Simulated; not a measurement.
**Ionisation of Mg⁺: one atom, several choices of relativity**

How much does the choice of relativity matter for taking an electron from Mg⁺? Both Mg⁺ ([Ne] 3s1) and Mg²⁺ ([Ne]) are run for each choice.

Method: Kohn-Sham, PBE, spin-unpolarised, spherical densities. Code: a radial shooting solver on a logarithmic mesh, Libxc functionals.

2 further runs of the same task are left out: 2 set aside as unsound or not needed.

## (1) The system

- element: magnesium (Z = 12)
- charge: +1
- electrons: 11
- configuration: [Ne] 3s1
- ion: Mg²⁺, [Ne]
- choices: non-relativistic; scalar-relativistic; Dirac, 2j+1 shares; scalar-relativistic, finite nucleus; Dirac, 2j+1 shares, finite nucleus; Dirac, c × 2; Dirac, c × 1.5; Dirac, c × 1.25

The outer shells:

Mg⁺
```
[Ne] core
3s [↑ ]
```

Mg²⁺
```
[He] core
2s [↑↓]
2p [↑↓][↑↓][↑↓]
```

## (2) non-relativistic: Mg⁺

The run's settings:

```text
Z 12
configuration [Ne] 3s1
relativity non-relativistic
functional pbe,pbe
spin unpolarised
nucleus point
```

## (3) non-relativistic: Mg²⁺

The run's settings:

```text
Z 12
configuration [Ne]
relativity non-relativistic
functional pbe,pbe
spin unpolarised
nucleus point
```

## (4) scalar-relativistic: Mg⁺

The run's settings:

```text
Z 12
configuration [Ne] 3s1
relativity scalar-relativistic
functional pbe,pbe
spin unpolarised
nucleus point
c 137.035999084
```

## (5) scalar-relativistic: Mg²⁺

The run's settings:

```text
Z 12
configuration [Ne]
relativity scalar-relativistic
functional pbe,pbe
spin unpolarised
nucleus point
c 137.035999084
```

## (6) Dirac, 2j+1 shares: Mg⁺

The run's settings:

```text
Z 12
configuration [Ne] 3s1
relativity Dirac
functional pbe,pbe
spin unpolarised
j_filling average
nucleus point
c 137.035999084
```

## (7) Dirac, 2j+1 shares: Mg²⁺

Settings, as their differences from step 6:

```diff
@@ -1,3 +1,3 @@
 Z 12
-configuration [Ne] 3s1
+configuration [Ne]
 relativity Dirac
```

## (8) scalar-relativistic, finite nucleus: Mg⁺

The run's settings:

```text
Z 12
configuration [Ne] 3s1
relativity scalar-relativistic
functional pbe,pbe
spin unpolarised
nucleus finite rms 3.057 fm
c 137.035999084
```

## (9) scalar-relativistic, finite nucleus: Mg²⁺

Settings, as their differences from step 8:

```diff
@@ -1,3 +1,3 @@
 Z 12
-configuration [Ne] 3s1
+configuration [Ne]
 relativity scalar-relativistic
```

## (10) Dirac, 2j+1 shares, finite nucleus: Mg⁺

The run's settings:

```text
Z 12
configuration [Ne] 3s1
relativity Dirac
functional pbe,pbe
spin unpolarised
j_filling average
nucleus finite rms 3.057 fm
c 137.035999084
```

## (11) Dirac, 2j+1 shares, finite nucleus: Mg²⁺

Settings, as their differences from step 10:

```diff
@@ -1,3 +1,3 @@
 Z 12
-configuration [Ne] 3s1
+configuration [Ne]
 relativity Dirac
```

## (12) Dirac, c × 2: Mg⁺

The run's settings:

```text
Z 12
configuration [Ne] 3s1
relativity Dirac
functional pbe,pbe
spin unpolarised
j_filling average
nucleus point
c 274.072
```

## (13) Dirac, c × 2: Mg²⁺

Settings, as their differences from step 12:

```diff
@@ -1,3 +1,3 @@
 Z 12
-configuration [Ne] 3s1
+configuration [Ne]
 relativity Dirac
```

## (14) Dirac, c × 1.5: Mg⁺

The run's settings:

```text
Z 12
configuration [Ne] 3s1
relativity Dirac
functional pbe,pbe
spin unpolarised
j_filling average
nucleus point
c 205.554
```

## (15) Dirac, c × 1.5: Mg²⁺

Settings, as their differences from step 14:

```diff
@@ -1,3 +1,3 @@
 Z 12
-configuration [Ne] 3s1
+configuration [Ne]
 relativity Dirac
```

## (16) Dirac, c × 1.25: Mg⁺

The run's settings:

```text
Z 12
configuration [Ne] 3s1
relativity Dirac
functional pbe,pbe
spin unpolarised
j_filling average
nucleus point
c 171.295
```

## (17) Dirac, c × 1.25: Mg²⁺

Settings, as their differences from step 16:

```diff
@@ -1,3 +1,3 @@
 Z 12
-configuration [Ne] 3s1
+configuration [Ne]
 relativity Dirac
```

Before running it: what results should come out? Wanted: for each run, relativity; E(Mg⁺); Δ-SCF; −ε(HOMO); <r> HOMO; error.

As calculated:

| relativity | E(Mg⁺) (hartree) | Δ-SCF (eV) | −ε(HOMO) (eV) | <r> HOMO (bohr) | error (eV) |
| --- | --- | --- | --- | --- | --- |
| non-relativistic | -199.66301 | 15.001 | 11.361 | 2.798 | -0.03 |
| scalar-relativistic | -199.98731 | 15.025 | 11.378 | 2.794 | -0.01 |
| Dirac, 2j+1 shares | -199.98743 | 15.025 | 11.378 | 2.794 | -0.01 |
| scalar-relativistic, finite nucleus | -199.98721 | 15.025 | 11.378 | 2.794 | -0.01 |
| Dirac, 2j+1 shares, finite nucleus | -199.98734 | 15.025 | 11.378 | 2.794 | -0.01 |
| Dirac, c × 2 | -199.74388 | 15.007 | 11.365 | 2.797 | -0.03 |
| Dirac, c × 1.5 | -199.80689 | 15.012 | 11.368 | 2.796 | -0.02 |
| Dirac, c × 1.25 | -199.87035 | 15.016 | 11.372 | 2.795 | -0.02 |

What this shows: The NIST Atomic Spectra Database lists 15.035 eV (measured). The smallest miss is that of scalar-relativistic (-0.01 eV), the largest that of non-relativistic (-0.03 eV). Runs with a scaled speed of light are not ranked. The ionisation energies span 0.02 eV, the total energies of Mg⁺ 8.83 eV (scaled speeds of light included): most of the change in the total cancels in the difference. From the non-relativistic level to Dirac, 2j+1 shares, finite nucleus the 1s level goes from -1266.4 to -1268.8 eV and the ionisation energy moves by +0.02 eV. Levels marked c × scale the speed of light and are no model of nature. Spin polarisation and multiplet splitting of open shells are left out at every level.

**Sources of the measured values.**

NIST Atomic Spectra Database reports: ionisation energy of Mg⁺ 15.0353 eV.

Time and hardware: 16 timed runs behind this took 0.06 to 0.08 s of wall time each (median 0.07 s), on one thread (processor not recorded).
